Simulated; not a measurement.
# CO on a W(110) slab cut from the Fm-3m phase: a line through a two-coordinate scan, part 3 of 4

One line of a two-coordinate grid on CO on a W(110) slab cut from the Fm-3m phase (16 atoms of substrate and one adsorbate in a 2 × 2 cell): position of O17 along the second surface vector, from above W13 is varied, at position of O17 along the first surface vector, from above W13 = 0.000.

DFT PBE+D3(BJ), scalar-relativistic, plane waves, PAW.

### Step 6. Grid point (0/6, 3/10) of the map's two axes

Contents of input.yaml:

```yaml
crystal:
  lattice:
    - [5.6644156871, 0.0, 0.0]
    - [0.0, 8.0106934876, 0.0]
    - [0.0, 0.0, 23.1293120026]
  atoms:
    - { symbol: W, position: [0.25, 0.25, 0.1729407256] }
    - { symbol: W, position: [0.25, 0.75, 0.1729407256] }
    - { symbol: W, position: [0.75, 0.25, 0.1729407256] }
    - { symbol: W, position: [0.75, 0.75, 0.1729407256] }
    - { symbol: W, position: [0.0, 0.0, 0.2341662355] }
    - { symbol: W, position: [0.0, 0.5, 0.2341662355] }
    - { symbol: W, position: [0.5, 0.0, 0.2341662355] }
    - { symbol: W, position: [0.5, 0.5, 0.2341662355] }
    - { symbol: W, position: [0.25, 0.25, 0.2958933524] }
    - { symbol: W, position: [0.25, 0.75, 0.2958933524] }
    - { symbol: W, position: [0.75, 0.25, 0.2958933524] }
    - { symbol: W, position: [0.75, 0.75, 0.2958933524] }
    - { symbol: W, position: [0.0, 0.0, 0.3449870018] }
    - { symbol: W, position: [0.0, 0.5, 0.3449870018] }
    - { symbol: W, position: [0.5, 0.0, 0.3449870018] }
    - { symbol: W, position: [0.5, 0.5, 0.3449870018] }
    - { symbol: O, position: [0.0, 0.15, 0.4790160642] }
    - { symbol: C, position: [0.0, 0.15, 0.5287365228] }
basis:
  ecutwfc: 420
kpoints:
  mp_grid: { grid: [5, 4, 1] }
hamiltonian:
  xc: pbe
  pseudopotentials: { kind: paw, paw: { folder: soft_1 } }
  dispersion: d3bj
scf:
  occupations: { method: gaussian, width: 0.1 }
output:
  forces: true
  eigenvalues: true
efield:
  axis: 3
  dipole_correction: true
  ramp_width: 0.04
```

On the command line:

```console
dft run input.yaml --threads 4 --pin off --max-ram 12288MiB --backend cpu --events-out ev --progress --plain --runs-dir out
```

The program printed, shortened:

```text
[...]
SCF converged after 13 iterations
Free energy (F): -166973.431140 eV
[...]
E sigma→0 (E₀):  -166973.378656 eV
Entropy (-TS):   -0.104968 eV (-5.832 meV/atom)
Fermi energy:    2.450756 eV
Dipole field:    D = -0.007441 V/Å  (p = -0.043156 e·Å, saw-weighted, corrected)
Work function:   Φ+ = 4.2785 eV   Φ− = 4.1064 eV
[...]
  atom   2  W      0.00234734    -0.00014641     1.98639890
  atom   3  W     -0.00803930     0.00234665     1.99660229
  atom   4  W     -0.00234734    -0.00014641     1.98639890
  atom   5  W      0.00000000     0.00614746    -2.06858873
  atom   6  W      0.00000000    -0.00338669    -2.03364395
  atom   7  W      0.00000000     0.00024125    -2.03591367
  atom   8  W      0.00000000     0.01038458    -2.05557725
[...]
--- Band table (eV; the first three rows and the last of 9) ---
[...]
```

Wall time 28 s (4 threads of Intel Xeon 6975P-C (Granite Rapids), shared host); peak memory 3 GiB.

Read from this run: work function 4.28 eV (top face), 4.11 eV (bottom face); dipole along +c -0.043 e·Å per cell.

### Step 7. Point (0/6, 4/10) of the map's two axes

input.yaml, as its differences from that of step 6:

```diff
@@ -22,4 +22,4 @@
     - { symbol: W, position: [0.5, 0.5, 0.3449870018] }
-    - { symbol: O, position: [0.0, 0.15, 0.4790160642] }
-    - { symbol: C, position: [0.0, 0.15, 0.5287365228] }
+    - { symbol: O, position: [0.0, 0.2, 0.4790160642] }
+    - { symbol: C, position: [0.0, 0.2, 0.5287365228] }
 basis:
```

On the command line:

```console
dft run input.yaml --threads 4 --pin off --max-ram 12288MiB --backend cpu --events-out ev --progress --plain --runs-dir out
```

The program printed:

```text
Warning: RAYON_NUM_THREADS=4 ignored (pool sized by the plan → 4); use --threads N
[... 10 set-up lines as earlier in the session ...]
Crystal: 18 atoms, lattice volume = 1049.513 Å³
Basis set: ecut = 420 eV, 20545 PW (Γ), exchange–correlation on 80×108×320 points (8 copies of the dense FFT grid, shifted against one another)
Bands: 141, of which v1, the nominal top of the filled ones, is band 117 counted from 1 (116 counted from 0)
[... 2 set-up lines as earlier in the session ...]
k-points: 9 of 20 (time reversal used)
[... 9 set-up lines as earlier in the session ...]
SCF iter   1: F=—  HF=-166989.363949 eV  |F-HF|=—  |Δ(HF+E_count)|=         —  Δρ=4.76e-2  dr2=1.47e2  ethr=3.10e-3  p=-0.000 e·Å  D=-9.99e-9 V/Å  ΔV_dip=0.00 eV  dr2_dipole=6.53e0  V_vac-E_F(+/−)=7.01/7.01 eV  ⟨swp⟩=8.4  Hψ=6156  notcnv=0
efield: sawtooth ramp at fractional position 0.8308 (placed from the atoms, in the widest stretch of the axis that holds none; the zero of the levels goes with the place), width 0.0400; the density the first Hamiltonian is built on has a dipole p = -0.000 e·Å; the dipole correction subtracts the counter field D = -9.99e-9 V/Å, which shifts the + side's vacuum level by +0.00 eV against the − side's; the planar-averaged density in the ramp window peaks in size at 2.2e-7 e/Å³
preconditioner: auto → LDOS  [metal: Δε(μ)=0.054 eV  Ē_g=4.905 eV  σ=0.100 eV  W_gap=0.30  n_scr=172 (ndim 8)  ℏωp=11.7 eV  f_vac=0.617  D(μ)=9.13/eV (n_scr^D=32)  β→1.0]
SCF iter   2: F=—  HF=-167034.716400 eV  |F-HF|=—  |Δ(HF+E_count)|=    4.54e1  Δρ=9.41e-2  dr2=1.30e3  ethr=3.10e-3  p=-0.860 e·Å  D=-1.48e-1 V/Å  ΔV_dip=3.43 eV  dr2_dipole=2.47e2  V_vac-E_F(+/−)=1.76/-1.67 eV  ⟨swp⟩=15.2  Hψ=9021  notcnv=0  defer=120  recentre
SCF iter   3: F=—  HF=-166976.941642 eV  |F-HF|=—  |Δ(HF+E_count)|=    5.78e1  Δρ=2.30e-2  dr2=3.80e1  ethr=3.10e-3  p=-0.113 e·Å  D=-1.96e-2 V/Å  ΔV_dip=0.45 eV  dr2_dipole=1.84e0  V_vac-E_F(+/−)=6.16/5.74 eV  ⟨swp⟩=9.3  Hψ=5411  notcnv=0  defer=120
SCF iter   4: F=—  HF=-166973.585236 eV  |F-HF|=—  |Δ(HF+E_count)|=    3.36e0  Δρ=7.17e-3  dr2=2.55e0  ethr=3.10e-3  p=0.220 e·Å  D=3.80e-2 V/Å  ΔV_dip=-0.88 eV  dr2_dipole=3.74e-1  V_vac-E_F(+/−)=4.55/5.43 eV  ⟨swp⟩=6.7  Hψ=2960  notcnv=0  defer=122
SCF iter   5: F=—  HF=-166973.460996 eV  |F-HF|=—  |Δ(HF+E_count)|=   1.24e-1  Δρ=3.57e-3  dr2=1.03e0  ethr=1.09e-3  p=-0.119 e·Å  D=-2.06e-2 V/Å  ΔV_dip=0.48 eV  dr2_dipole=2.02e-1  V_vac-E_F(+/−)=4.36/3.89 eV  ⟨swp⟩=3.0  Hψ=1793  notcnv=0  defer=121
SCF iter   6: F=—  HF=-166973.462806 eV  |F-HF|=—  |Δ(HF+E_count)|=   1.81e-3  Δρ=3.39e-3  dr2=1.54e-1  ethr=4.39e-4  p=-0.221 e·Å  D=-3.81e-2 V/Å  ΔV_dip=0.88 eV  dr2_dipole=1.01e-2  V_vac-E_F(+/−)=4.19/3.31 eV  ⟨swp⟩=3.4  Hψ=2064  notcnv=0  defer=123
SCF iter   7: F=—  HF=-166973.438594 eV  |F-HF|=—  |Δ(HF+E_count)|=   2.42e-2  Δρ=1.62e-3  dr2=3.97e-2  ethr=6.60e-5  p=-0.221 e·Å  D=-3.81e-2 V/Å  ΔV_dip=0.88 eV  dr2_dipole=8.89e-3  V_vac-E_F(+/−)=4.30/3.42 eV  ⟨swp⟩=3.3  Hψ=1933  notcnv=0  defer=122
SCF iter   8: F=—  HF=-166973.429580 eV  |F-HF|=—  |Δ(HF+E_count)|=   9.01e-3  Δρ=5.69e-4  dr2=1.48e-2  ethr=1.70e-5  p=-0.157 e·Å  D=-2.70e-2 V/Å  ΔV_dip=0.63 eV  dr2_dipole=4.63e-3  V_vac-E_F(+/−)=4.27/3.65 eV  ⟨swp⟩=3.0  Hψ=1683  notcnv=0  defer=121
SCF iter   9: F=—  HF=-166973.428025 eV  |F-HF|=—  |Δ(HF+E_count)|=   1.55e-3  Δρ=2.00e-4  dr2=1.30e-3  ethr=6.32e-6  p=-0.026 e·Å  D=-4.51e-3 V/Å  ΔV_dip=0.10 eV  dr2_dipole=1.58e-4  V_vac-E_F(+/−)=4.33/4.23 eV  ⟨swp⟩=3.1  Hψ=1727  notcnv=0  defer=121
SCF iter  10: F=—  HF=-166973.428533 eV  |F-HF|=—  |Δ(HF+E_count)|=   5.07e-4  Δρ=9.28e-5  dr2=3.69e-4  ethr=5.57e-7  p=-0.048 e·Å  D=-8.20e-3 V/Å  ΔV_dip=0.19 eV  dr2_dipole=7.14e-5  V_vac-E_F(+/−)=4.32/4.13 eV  ⟨swp⟩=2.6  Hψ=1649  notcnv=0  defer=121
SCF iter  11: F=—  HF=-166973.428642 eV  |F-HF|=—  |Δ(HF+E_count)|=   1.09e-4  Δρ=3.27e-5  dr2=1.36e-5  ethr=1.58e-7  p=-0.051 e·Å  D=-8.73e-3 V/Å  ΔV_dip=0.20 eV  dr2_dipole=3.20e-6  V_vac-E_F(+/−)=4.31/4.11 eV  ⟨swp⟩=2.3  Hψ=1633  notcnv=0  defer=121
SCF iter  12: F=—  HF=-166973.428673 eV  |F-HF|=—  |Δ(HF+E_count)|=   3.14e-5  Δρ=1.24e-5  dr2=1.90e-6  ethr=5.80e-9  p=-0.052 e·Å  D=-8.88e-3 V/Å  ΔV_dip=0.21 eV  dr2_dipole=1.06e-7  V_vac-E_F(+/−)=4.31/4.11 eV  ⟨swp⟩=4.1  Hψ=2694  notcnv=0  defer=121
SCF iter  13: F=—  HF=-166973.428676 eV  |F-HF|=—  |Δ(HF+E_count)|=   2.06e-6  Δρ=4.46e-6  dr2=2.55e-7  ethr=8.13e-10  p=-0.052 e·Å  D=-8.93e-3 V/Å  ΔV_dip=0.21 eV  dr2_dipole=3.94e-12  V_vac-E_F(+/−)=4.31/4.11 eV  ⟨swp⟩=2.2  Hψ=1871  notcnv=0  defer=121
SCF iter  14: F=-166973.428676 eV  HF=-166973.428676 eV  |F-HF|=1.82e-7  |Δ(HF+E_count)|=   7.05e-7  Δρ=1.97e-6  dr2=5.88e-8  ethr=4.27e-11  p=-0.052 e·Å  D=-8.95e-3 V/Å  ΔV_dip=0.21 eV  dr2_dipole=7.62e-12  V_vac-E_F(+/−)=4.31/4.11 eV  ⟨swp⟩=21.6  Hψ=7683  notcnv=0
SCF 1 converged in 14 iterations: F = -166973.428676 eV  dr2 = 5.88e-8
SCF converged after 14 iterations
Free energy (F): -166973.428676 eV
Harris-Foulkes:  -166973.428676 eV  (|F-HF|=1.82e-7)
Internal energy: -166973.323761 eV  (E = F + TS)
E sigma→0 (E₀):  -166973.376219 eV
Entropy (-TS):   -0.104916 eV (-5.829 meV/atom)
Fermi energy:    2.437317 eV
Dipole field:    D = -0.008949 V/Å  (p = -0.051902 e·Å, saw-weighted, corrected)
Work function:   Φ+ = 4.3131 eV   Φ− = 4.1061 eV
Levels:          The Fermi level and band energies are counted from a zero that moves with the ramp; work functions are not
--- Per-component energies (eV) ---
  E_band       = -5772.672512
  E_kinetic    = 6972.795990
  E_local      = -237068.883786  (includes V_loc(G=0)·N_el)
  E_nonlocal   = -314.899896
  E_hartree    = 115552.794518
  E_xc         = -4372.346682
  E_vxc        = -3810.693589  (∫ρ·V_xc dr)
  E_paw        = -137508.928793  (= ΣΔE_a)
  E_vpaw       = -2652.808494  (= ΣTr[D̂ρ^β])
  E_aug_tail   = 0.003214  (compensation charges beyond the density's cutoff)
  E_efield     = 0.000232  (sawtooth field / dipole correction)
  E_vefield    = -3.812040  (∫n·V_field dr)
  E_ewald      = 89772.514619
  E_disp       = -6.373177  (pairwise vdW)
  E_smearing   = -0.104916  (= −TS)
  E_closure    = -0.000000  (closes the sum)
  Σ components = -166973.428676   (vs F -166973.428676, Δ=0.00e0)
--- Forces (eV/Å), atoms counted from 1 ---
  atom   1  W      0.00989183     0.00104227     1.99654997
  atom   2  W      0.00370182     0.00008979     1.98550863
  atom   3  W     -0.00989183     0.00104227     1.99654997
  atom   4  W     -0.00370182     0.00008979     1.98550863
  atom   5  W      0.00000000     0.00520980    -2.05180448
  atom   6  W      0.00000000    -0.00363677    -2.03785392
  atom   7  W      0.00000000    -0.00364248    -2.04221323
  atom   8  W      0.00000000     0.00981335    -2.05240567
  atom   9  W      0.01801067     0.01056791     0.04625858
  atom  10  W      0.00447335     0.01186580     0.08846743
  atom  11  W     -0.01801067     0.01056791     0.04625858
  atom  12  W     -0.00447335     0.01186580     0.08846743
  atom  13  W      0.00000000    -0.04345850     0.01629161
  atom  14  W      0.00000000     0.01653220    -0.02232688
  atom  15  W      0.00000000    -0.00051816    -0.04363155
  atom  16  W      0.00000000    -0.02143901    -0.02336524
  atom  17  O      0.00000000    -0.01039683     1.49340425
  atom  18  C      0.00000000     0.00441538    -1.46981556
  max |Σ_I F_I| component: 1.51e-4 eV/Å
--- Band table (eV; the first three rows and the last of 9) ---
  k-point 0: bands = ["-71.3776", "-71.3699", "-71.3323", "-71.3317", "-71.1959", "-71.1742", "-71.1352", "-71.1340", "-71.0982", "-71.0710", "-71.0516", "-71.0325", "-71.0311", "-71.0147", "-71.0088", "-70.9946", "-36.1053", "-36.0785", "-36.0426", "-36.0238", "-35.9759", "-35.9709", "-35.9549", "-35.8692", "-35.8032", "-35.7770", "-35.7721", "-35.7558", "-35.7331", "-35.7117", "-35.6816", "-35.6688", "-35.6326", "-35.5862", "-35.5111", "-35.4838", "-35.3713", "-35.3670", "-35.3633", "-35.3609", "-35.3035", "-35.2871", "-35.2549", "-35.2247", "-35.2194", "-35.2041", "-35.1891", "-35.1360", "-35.1227", "-35.1125", "-35.0855", "-35.0690", "-34.9840", "-34.9749", "-34.9742", "-34.9717", "-34.9571", "-34.9553", "-34.9504", "-34.9427", "-34.9273", "-34.9014", "-34.7736", "-34.7588", "-22.5013", "-7.6618", "-5.6757", "-5.1504", "-5.1240", "-3.3218", "-3.2908", "-3.0776", "-2.8685", "-2.6894", "-2.5349", "-2.5000", "-2.3958", "-2.3911", "-2.3404", "-2.3179", "-1.8953", "-1.6115", "-1.3459", "-1.1880", "-1.1191", "-0.5861", "-0.5522", "-0.4423", "-0.2141", "-0.1600", "-0.1510", "-0.0644", "0.0655", "0.1230", "0.3420", "0.4255", "0.4389", "0.4492", "0.6536", "0.9146", "1.0569", "1.0635", "1.2241", "1.5164", "1.5590", "1.5598", "1.7549", "1.7788", "1.8162", "1.8530", "1.9718", "2.0134", "2.1803", "2.3004", "2.3068", "2.3301", "2.4769", "2.5869", "2.6275", "2.7392", "3.3206", "3.3533", "3.5129", "3.6280", "3.6402", "3.7718", "3.9210", "3.9387", "3.9690", "4.0009", "4.0108", "4.1074", "4.2040", "4.2901", "4.4227", "4.5112", "4.6538", "4.6578", "4.8903", "4.9138", "4.9492"]
  k-point 1: bands = ["-71.3765", "-71.3710", "-71.3323", "-71.3318", "-71.1928", "-71.1774", "-71.1352", "-71.1340", "-71.0970", "-71.0821", "-71.0367", "-71.0321", "-71.0310", "-71.0147", "-71.0088", "-70.9999", "-36.0896", "-36.0506", "-36.0242", "-36.0143", "-35.9995", "-35.9541", "-35.9538", "-35.8614", "-35.8552", "-35.8132", "-35.7985", "-35.7823", "-35.7819", "-35.6827", "-35.6798", "-35.6401", "-35.5941", "-35.5617", "-35.5468", "-35.4733", "-35.4473", "-35.3813", "-35.3670", "-35.3226", "-35.2915", "-35.2720", "-35.2152", "-35.2108", "-35.2029", "-35.1759", "-35.1728", "-35.1670", "-35.1284", "-35.0912", "-35.0839", "-35.0756", "-35.0094", "-34.9840", "-34.9809", "-34.9685", "-34.9590", "-34.9583", "-34.9529", "-34.9419", "-34.9022", "-34.8848", "-34.7903", "-34.7857", "-22.5013", "-7.6617", "-5.4701", "-5.1502", "-5.1239", "-4.0655", "-3.0343", "-2.9958", "-2.7385", "-2.6269", "-2.5371", "-2.3583", "-2.3523", "-2.3489", "-2.2693", "-2.1936", "-1.9172", "-1.6028", "-1.4181", "-1.4158", "-1.2297", "-1.0421", "-0.6627", "-0.6092", "-0.5382", "-0.3594", "-0.3157", "0.0179", "0.1816", "0.1935", "0.2436", "0.5235", "0.7510", "0.9319", "0.9546", "1.0502", "1.0617", "1.1159", "1.1448", "1.2650", "1.5113", "1.6679", "1.8044", "1.8541", "1.8598", "1.8901", "1.9216", "2.2793", "2.2906", "2.3465", "2.6024", "2.6241", "2.7011", "2.7511", "2.8016", "2.8494", "2.9820", "3.2671", "3.2963", "3.4335", "3.4672", "3.6023", "3.7672", "3.7842", "3.8753", "4.0935", "4.1199", "4.1472", "4.2314", "4.3172", "4.4283", "4.4398", "4.4806", "4.5627", "4.7295", "4.7486", "4.9141"]
  k-point 2: bands = ["-71.3740", "-71.3735", "-71.3323", "-71.3318", "-71.1856", "-71.1846", "-71.1352", "-71.1340", "-71.0932", "-71.0917", "-71.0327", "-71.0313", "-71.0169", "-71.0147", "-71.0130", "-71.0088", "-36.0487", "-36.0467", "-36.0026", "-35.9995", "-35.9865", "-35.9855", "-35.9082", "-35.9074", "-35.8707", "-35.8692", "-35.8250", "-35.8249", "-35.7517", "-35.7512", "-35.5921", "-35.5919", "-35.5810", "-35.5803", "-35.5490", "-35.5482", "-35.4114", "-35.4109", "-35.3564", "-35.3556", "-35.2461", "-35.2454", "-35.2306", "-35.2299", "-35.1803", "-35.1781", "-35.1317", "-35.1314", "-35.1082", "-35.1081", "-35.0618", "-35.0600", "-35.0363", "-35.0334", "-34.9987", "-34.9980", "-34.9585", "-34.9574", "-34.9323", "-34.9314", "-34.8483", "-34.8463", "-34.8383", "-34.8355", "-22.5013", "-7.6615", "-5.1524", "-5.1239", "-4.8888", "-4.8873", "-2.9739", "-2.9722", "-2.5412", "-2.4637", "-2.4572", "-2.4416", "-2.4400", "-2.1893", "-2.1884", "-1.8362", "-1.8316", "-1.6957", "-1.6943", "-1.6581", "-1.6578", "-0.9885", "-0.9877", "-0.6471", "-0.6452", "-0.5656", "-0.5647", "0.1537", "0.1738", "0.5884", "0.5974", "0.6283", "0.6286", "0.6893", "0.6900", "0.9608", "0.9611", "1.3368", "1.3384", "1.5326", "1.5336", "1.8499", "1.8525", "1.9333", "1.9377", "2.1150", "2.1220", "2.4542", "2.4545", "2.5470", "2.5479", "2.7547", "2.7592", "2.9507", "2.9572", "3.0251", "3.0424", "3.3284", "3.3289", "3.3586", "3.3597", "3.3806", "3.3839", "3.4411", "3.4846", "3.6853", "3.6982", "4.2496", "4.2648", "4.3105", "4.4381", "4.5697", "4.5701", "4.6862", "4.7007", "4.8825", "4.9124"]
  k-point 8: bands = ["-71.3596", "-71.3591", "-71.3467", "-71.3462", "-71.1682", "-71.1672", "-71.1526", "-71.1515", "-71.0761", "-71.0745", "-71.0585", "-71.0569", "-71.0128", "-71.0098", "-71.0085", "-71.0056", "-35.9731", "-35.9714", "-35.9213", "-35.9204", "-35.8838", "-35.8836", "-35.8494", "-35.8486", "-35.8133", "-35.8125", "-35.7864", "-35.7859", "-35.6297", "-35.6294", "-35.5955", "-35.5945", "-35.5777", "-35.5770", "-35.4936", "-35.4934", "-35.4246", "-35.4236", "-35.3985", "-35.3974", "-35.3935", "-35.3932", "-35.3170", "-35.3165", "-35.2510", "-35.2501", "-35.1965", "-35.1958", "-35.1607", "-35.1603", "-35.1486", "-35.1466", "-35.0662", "-35.0650", "-35.0550", "-35.0543", "-34.9454", "-34.9442", "-34.9285", "-34.9272", "-34.8779", "-34.8761", "-34.8170", "-34.8156", "-22.5013", "-7.6602", "-5.1493", "-5.1350", "-3.9085", "-3.9070", "-3.1173", "-3.1165", "-2.5249", "-1.9882", "-1.9854", "-1.7088", "-1.7083", "-1.3497", "-1.3491", "-1.2937", "-1.2898", "-1.1233", "-1.1157", "-1.0764", "-1.0760", "-0.5145", "-0.5136", "-0.3500", "-0.3483", "-0.2056", "-0.2052", "-0.2011", "-0.1938", "-0.0328", "-0.0323", "0.0820", "0.0822", "0.7162", "0.7166", "0.7532", "0.7536", "1.0093", "1.0096", "1.2022", "1.2029", "1.3569", "1.3595", "1.5183", "1.5197", "1.7505", "1.7515", "1.8339", "1.8355", "1.8757", "1.8783", "2.0885", "2.1011", "2.3932", "2.3944", "2.3945", "2.4098", "2.9323", "2.9342", "3.1434", "3.1470", "3.1522", "3.1643", "3.5041", "3.5075", "3.6567", "3.6576", "3.9083", "3.9155", "4.0201", "4.0329", "4.2855", "4.3102", "4.7393", "4.7400", "4.8498", "4.8885"]
```

Run time: 29 s. Hardware: 4 threads of Intel Xeon 6975P-C (Granite Rapids), shared host; peak memory 3 GiB.

From the log: work function 4.31 eV (top face), 4.11 eV (bottom face); dipole along +c -0.052 e·Å per cell.

### Step 8. Point (0/6, 5/10) of the map's two axes

input.yaml, as its differences from that of step 7:

```diff
@@ -22,4 +22,4 @@
     - { symbol: W, position: [0.5, 0.5, 0.3449870018] }
-    - { symbol: O, position: [0.0, 0.2, 0.4790160642] }
-    - { symbol: C, position: [0.0, 0.2, 0.5287365228] }
+    - { symbol: O, position: [0.0, 0.25, 0.4790160642] }
+    - { symbol: C, position: [0.0, 0.25, 0.5287365228] }
 basis:
```

On the command line:

```console
dft run input.yaml --threads 4 --pin off --max-ram 12288MiB --backend cpu --events-out ev --progress --plain --runs-dir out
```

The program printed, shortened:

```text
[...]
SCF converged after 14 iterations
Free energy (F): -166973.427333 eV
[...]
E sigma→0 (E₀):  -166973.374875 eV
Entropy (-TS):   -0.104914 eV (-5.829 meV/atom)
Fermi energy:    2.432414 eV
Dipole field:    D = -0.009484 V/Å  (p = -0.055010 e·Å, saw-weighted, corrected)
Work function:   Φ+ = 4.3255 eV   Φ− = 4.1062 eV
[...]
  atom   2  W      0.00413936     0.00000000     1.98526825
  atom   3  W     -0.01051118     0.00000000     1.99659343
  atom   4  W     -0.00413936     0.00000000     1.98526825
  atom   5  W      0.00000000     0.00417489    -2.04294957
  atom   6  W      0.00000000    -0.00417489    -2.04294957
  atom   7  W      0.00000000    -0.00731308    -2.04799504
  atom   8  W      0.00000000     0.00731308    -2.04799504
[...]
--- Band table (eV; the first three rows and the last of 9) ---
[...]
```

Wall time 34 s (4 threads of Intel Xeon 6975P-C (Granite Rapids), shared host); peak memory 3.2 GiB.

This gives work function 4.33 eV (top face), 4.11 eV (bottom face); dipole along +c -0.055 e·Å per cell.

[end of part 3 of 4]
